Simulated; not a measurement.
# LiPb: single points about a listed cell

A set of self-consistent runs on LiPb under further strains and shifts, swapped elements, distortions that keep the symmetry, other functionals, to map its energy surface near the listed cell.

Program: an electronic-structure code. Level of theory: DFT PBE, scalar-relativistic, plane waves, PAW. These are calculated values, not measurements.

1 further run of the same task is left out (set aside as unsound or not needed).

**1. The structure to begin with**

Symmetry: Pm-3m, No. 221, cubic system. Conventional cell: a = 3.522 Å, b = 3.522 Å, c = 3.522 Å, α = 90.00°, β = 90.00°, γ = 90.00°. Li (site symmetry m-3m) is surrounded by 8 Pb at 3.05 Å. Pb (site symmetry m-3m) has 8 Li at 3.05 Å as nearest neighbours.

Coordinates:

```xyz
2
Lattice="3.5220 0.0000 0.0000 0.0000 3.5220 0.0000 0.0000 0.0000 3.5220" Properties=species:S:1:pos:R:3 pbc="T T T"
Li    1.7610    1.7610    1.7610
Pb    0.0000    0.0000    0.0000
```

The structure comes from the Crystallography Open Database.

**2. A distortion that keeps the symmetry**

The change: strain xx, yy, zz, yz, xz, xy = +3.4, +3.4, +3.4, +0.0, +0.0, +0.0 %.

input.yaml reads:

```yaml
crystal:
  lattice:
    - [3.64129014, 0.0, 0.0]
    - [0.0, 3.64129014, 0.0]
    - [0.0, 0.0, 3.64129014]
  atoms:
    - { symbol: Li, position: [0.5, 0.5, 0.5] }
    - { symbol: Pb, position: [0.0, 0.0, 0.0] }
basis:
  ecutwfc: 420
kpoints:
  mp_grid: { grid: [12, 12, 12] }
hamiltonian:
  xc: pbe
scf:
  occupations: { method: gaussian, width: 0.1 }
output:
  forces: true
  stress: true
  eigenvalues: true
  populations: true
```

Launch:

```
> dft run input.yaml --threads 1 --pin off --max-ram 1331MiB --backend cpu --events-out ev --progress --plain --runs-dir out
```

What it wrote (excerpt; [...] marks lines left out):

```text
Warning: RAYON_NUM_THREADS=1 ignored (pool sized by the plan → 1); use --threads N
[...]
Pseudopotentials: kind: paw
Pseudopotential: Li, paw, valence charge 3, recommended cutoff 420 eV (normal), Li.paw
Pseudopotential: Pb, paw, valence charge 14, recommended cutoff 420 eV (normal), Pb.paw
Functional definition: PBE
[...]
Crystal: 2 atoms, lattice volume = 48.280 Å³
Basis set: ecut = 420 eV, 949 PW (Γ), exchange–correlation on 50×50×50 points (8 copies of the dense FFT grid, shifted against one another)
Bands: 13, of which v1, the nominal top of the filled ones, is band 9 counted from 1 (8 counted from 0)
Symmetry: 48 space group operations
Space group: Pm-3m (ITA 221), of the structure as read, at distance tolerance 3.6e-5 Å
k-points: 84 of 1728
[...]
SCF iter   1: F=—  HF=-12111.632961 eV  |F-HF|=—  |Δ(HF+E_count)|=         —  Δρ=5.98e-4  dr2=7.50e-5  ethr=1.77e-3  ⟨swp⟩=6.0  Hψ=6206  notcnv=0
[...]
SCF iter   6: F=-12111.632306 eV  HF=-12111.632306 eV  |F-HF|=8.77e-9  |Δ(HF+E_count)|=   5.40e-8  Δρ=3.38e-6  dr2=1.05e-8  ethr=5.62e-10  ⟨swp⟩=4.3  Hψ=4867  notcnv=0
[...]
SCF converged after 6 iterations
Free energy (F): -12111.632306 eV
[...]
E sigma→0 (E₀):  -12111.629904 eV
Entropy (-TS):   -0.004804 eV (-2.402 meV/atom)
Fermi energy:    7.291403 eV
[...]
--- Forces (eV/Å), atoms counted from 1 ---
  atom   1  Li     0.00000000     0.00000000    -0.00000000
  atom   2  Pb    -0.00000000     0.00000000    -0.00000000
[...]
--- Stress (GPa, compression-positive) ---
       -1.577907      -0.000000       0.000000
       -0.000000      -1.577907       0.000000
        0.000000       0.000000      -1.577907
  P = ⅓ Tr σ = -1.5779 GPa (-15.779 kbar)
--- Band table (eV; the first three rows and the last of 84) ---
  k-point 0: bands = ["-39.4756", "-9.5307", "-9.5307", "-9.3473", "-9.3473", "-9.3473", "-2.7908", "9.4511", "9.4511", "9.4511", "11.9576", "13.4890", "13.4890"]
[...]
--- Löwdin populations: 2 sites ---
  site symbol       q [e]
     0     Li      2.3548
     1     Pb     14.5590
  spilling = 0.005070 (of n_electrons = 17.000000)
```

It took 4.4 s on 1 thread of an x86-64 CPU, shared host; peak memory 0.39 GiB.

Site by site:

```
atom  Löwdin electrons
 Li1              2.35
 Pb2             14.56
```

**3. A change within a subgroup**

Against the listed cell: strain xx, yy, zz, yz, xz, xy = -2.8, -2.8, -1.3, +0.0, +0.0, +0.0 %.

input.yaml: that of step 2 with these lines changed.

```diff
@@ -2,5 +2,5 @@
   lattice:
-    - [3.64129014, 0.0, 0.0]
-    - [0.0, 3.64129014, 0.0]
-    - [0.0, 0.0, 3.64129014]
+    - [3.42225696, 0.0, 0.0]
+    - [0.0, 3.42225696, 0.0]
+    - [0.0, 0.0, 3.47508696]
   atoms:
@@ -11,3 +11,3 @@
 kpoints:
-  mp_grid: { grid: [12, 12, 12] }
+  mp_grid: { grid: [10, 10, 10] }
 hamiltonian:
```

Launch:

```
> dft run input.yaml --threads 1 --pin off --max-ram 1331MiB --backend cpu --events-out ev --progress --plain --runs-dir out
```

What it wrote (excerpt; [...] marks lines left out):

```text
Warning: RAYON_NUM_THREADS=1 ignored (pool sized by the plan → 1); use --threads N
[...]
Pseudopotentials: kind: paw
Pseudopotential: Li, paw, valence charge 3, recommended cutoff 420 eV (normal), Li.paw
Pseudopotential: Pb, paw, valence charge 14, recommended cutoff 420 eV (normal), Pb.paw
Functional definition: PBE
[...]
Crystal: 2 atoms, lattice volume = 40.700 Å³
Basis set: ecut = 420 eV, 775 PW (Γ), exchange–correlation on 48×48×48 points (8 copies of the dense FFT grid, shifted against one another)
Bands: 13, of which v1, the nominal top of the filled ones, is band 9 counted from 1 (8 counted from 0)
Symmetry: 16 space group operations
Space group: P4/mmm (ITA 123), of the structure as read, at distance tolerance 3.4e-5 Å
k-points: 126 of 1000
[...]
SCF iter   1: F=—  HF=-12111.599090 eV  |F-HF|=—  |Δ(HF+E_count)|=         —  Δρ=7.12e-4  dr2=1.38e-4  ethr=1.77e-3  ⟨swp⟩=6.1  Hψ=9403  notcnv=0
[...]
SCF converged after 6 iterations
Free energy (F): -12111.598358 eV
[...]
E sigma→0 (E₀):  -12111.597118 eV
Entropy (-TS):   -0.002479 eV (-1.239 meV/atom)
Fermi energy:    9.302233 eV
[...]
--- Forces (eV/Å), atoms counted from 1 ---
  atom   1  Li     0.00000000    -0.00000000     0.00000000
  atom   2  Pb    -0.00000000     0.00000000     0.00000000
[...]
--- Stress (GPa, compression-positive) ---
        4.822640       0.000000       0.000000
        0.000000       4.822640       0.000000
        0.000000       0.000000       4.092445
  P = ⅓ Tr σ = 4.5792 GPa (45.792 kbar)
--- Band table (eV; the first three rows and the last of 126) ---
  k-point 0: bands = ["-37.3914", "-7.7322", "-7.7118", "-7.4038", "-7.4038", "-7.3966", "-1.6628", "11.4109", "11.7750", "11.7750", "15.4176", "15.9480", "16.0782"]
[...]
--- Löwdin populations: 2 sites ---
  site symbol       q [e]
     0     Li      2.3161
     1     Pb     14.5883
  spilling = 0.005620 (of n_electrons = 17.000000)
```

Wall time 4.2 s (1 thread of an x86-64 CPU, shared host); peak memory 0.37 GiB.

By site:

```
atom  Löwdin electrons
 Li1              2.32
 Pb2             14.59
```

**4. Substitution of an element, cell strained: Li → K, first probe**

The change: K takes all sites of Li, and lengths are scaled by 1.164 as a first guess of the size; strain xx, yy, zz, yz, xz, xy = -3.3, -3.3, -3.3, +0.0, +0.0, +0.0 %.

input.yaml reads:

```yaml
crystal:
  lattice:
    - [3.9655674926, 0.0, 0.0]
    - [0.0, 3.9655674926, 0.0]
    - [0.0, 0.0, 3.9655674926]
  atoms:
    - { symbol: K, position: [0.5, 0.5, 0.5] }
    - { symbol: Pb, position: [0.0, 0.0, 0.0] }
basis:
  ecutwfc: 420
kpoints:
  mp_grid: { grid: [4, 4, 4] }
hamiltonian:
  xc: pbe
scf:
  occupations: { method: gaussian, width: 0.1 }
output:
  forces: true
  stress: true
  eigenvalues: true
```

Launch:

```
> dft run input.yaml --threads 1 --pin off --max-ram 1331MiB --backend cpu --events-out ev --progress --plain --runs-dir out
```

What it wrote (excerpt; [...] marks lines left out):

```text
Warning: RAYON_NUM_THREADS=1 ignored (pool sized by the plan → 1); use --threads N
[...]
Pseudopotentials: kind: paw
Pseudopotential: K, paw, valence charge 9, recommended cutoff 420 eV (normal), K.paw
Pseudopotential: Pb, paw, valence charge 14, recommended cutoff 420 eV (normal), Pb.paw
Functional definition: PBE
[...]
Crystal: 2 atoms, lattice volume = 62.361 Å³
Basis set: ecut = 420 eV, 1213 PW (Γ), exchange–correlation on 54×54×54 points (8 copies of the dense FFT grid, shifted against one another)
Bands: 16, of which v1, the nominal top of the filled ones, is band 12 counted from 1 (11 counted from 0)
Symmetry: 48 space group operations
Space group: Pm-3m (ITA 221), of the structure as read, at distance tolerance 4.0e-5 Å
k-points: 10 of 64
[...]
SCF iter   1: F=—  HF=-13443.689708 eV  |F-HF|=—  |Δ(HF+E_count)|=         —  Δρ=1.52e-3  dr2=1.72e-3  ethr=1.77e-3  ⟨swp⟩=7.2  Hψ=891  notcnv=0
[...]
SCF iter   6: F=-13443.689912 eV  HF=-13443.689912 eV  |F-HF|=1.88e-8  |Δ(HF+E_count)|=   1.98e-7  Δρ=6.81e-6  dr2=4.03e-8  ethr=4.35e-10  ⟨swp⟩=5.4  Hψ=799  notcnv=0
[...]
SCF converged after 6 iterations
Free energy (F): -13443.689912 eV
[...]
E sigma→0 (E₀):  -13443.673498 eV
Entropy (-TS):   -0.032828 eV (-16.414 meV/atom)
Fermi energy:    7.913058 eV
[...]
--- Forces (eV/Å), atoms counted from 1 ---
  atom   1  K      0.00000000     0.00000000     0.00000000
  atom   2  Pb     0.00000000     0.00000000     0.00000000
[...]
--- Stress (GPa, compression-positive) ---
        5.806885       0.000000       0.000000
        0.000000       5.806885       0.000000
        0.000000       0.000000       5.806885
  P = ⅓ Tr σ = 5.8069 GPa (58.069 kbar)
--- Band table (eV; the first three rows and the last of 10) ---
  k-point 0: bands = ["-22.4804", "-8.8001", "-8.8001", "-8.7371", "-8.7371", "-8.7371", "-5.9653", "-5.9653", "-5.9653", "-1.2930", "10.2978", "10.2978", "10.2978", "11.1394", "11.1394", "12.7491"]
[...]
```

Wall time 0.85 s (1 thread of an x86-64 CPU, shared host); peak memory 0.35 GiB.

**5. One element swapped, cell strained: Li → K**

input.yaml: that of step 4 with these lines changed.

```diff
@@ -11,3 +11,3 @@
 kpoints:
-  mp_grid: { grid: [4, 4, 4] }
+  mp_grid: { grid: [10, 10, 10] }
 hamiltonian:
```

Launch:

```
> dft run input.yaml --threads 1 --pin off --max-ram 1331MiB --backend cpu --events-out ev --progress --plain --runs-dir out
```

What it wrote (excerpt; [...] marks lines left out):

```text
Warning: RAYON_NUM_THREADS=1 ignored (pool sized by the plan → 1); use --threads N
[...]
Pseudopotentials: kind: paw
Pseudopotential: K, paw, valence charge 9, recommended cutoff 420 eV (normal), K.paw
Pseudopotential: Pb, paw, valence charge 14, recommended cutoff 420 eV (normal), Pb.paw
Functional definition: PBE
[...]
Crystal: 2 atoms, lattice volume = 62.361 Å³
Basis set: ecut = 420 eV, 1213 PW (Γ), exchange–correlation on 54×54×54 points (8 copies of the dense FFT grid, shifted against one another)
Bands: 16, of which v1, the nominal top of the filled ones, is band 12 counted from 1 (11 counted from 0)
Symmetry: 48 space group operations
Space group: Pm-3m (ITA 221), of the structure as read, at distance tolerance 4.0e-5 Å
k-points: 56 of 1000
[...]
SCF iter   1: F=—  HF=-13444.010136 eV  |F-HF|=—  |Δ(HF+E_count)|=         —  Δρ=8.07e-4  dr2=5.96e-4  ethr=1.77e-3  ⟨swp⟩=7.4  Hψ=5068  notcnv=0
[...]
SCF iter   6: F=-13444.010042 eV  HF=-13444.010042 eV  |F-HF|=3.01e-9  |Δ(HF+E_count)|=   1.45e-8  Δρ=1.89e-6  dr2=5.35e-9  ethr=7.00e-11  ⟨swp⟩=3.8  Hψ=3653  notcnv=0
[...]
SCF converged after 6 iterations
Free energy (F): -13444.010042 eV
[...]
E sigma→0 (E₀):  -13444.007060 eV
Entropy (-TS):   -0.005963 eV (-2.982 meV/atom)
Fermi energy:    7.894689 eV
[...]
--- Forces (eV/Å), atoms counted from 1 ---
  atom   1  K      0.00000000     0.00000000     0.00000000
  atom   2  Pb     0.00000000    -0.00000000    -0.00000000
[...]
--- Stress (GPa, compression-positive) ---
        4.654206       0.000000       0.000000
        0.000000       4.654206       0.000000
        0.000000       0.000000       4.654206
  P = ⅓ Tr σ = 4.6542 GPa (46.542 kbar)
--- Band table (eV; the first three rows and the last of 56) ---
  k-point 0: bands = ["-22.5112", "-8.7928", "-8.7928", "-8.7325", "-8.7325", "-8.7325", "-5.9950", "-5.9950", "-5.9950", "-1.2812", "10.3078", "10.3078", "10.3078", "11.1435", "11.1435", "12.7614"]
[...]
```

Run time: 2.8 s. Hardware: 1 thread of an x86-64 CPU, shared host; peak memory 0.4 GiB.

(Part 1 of 2 ends here.)
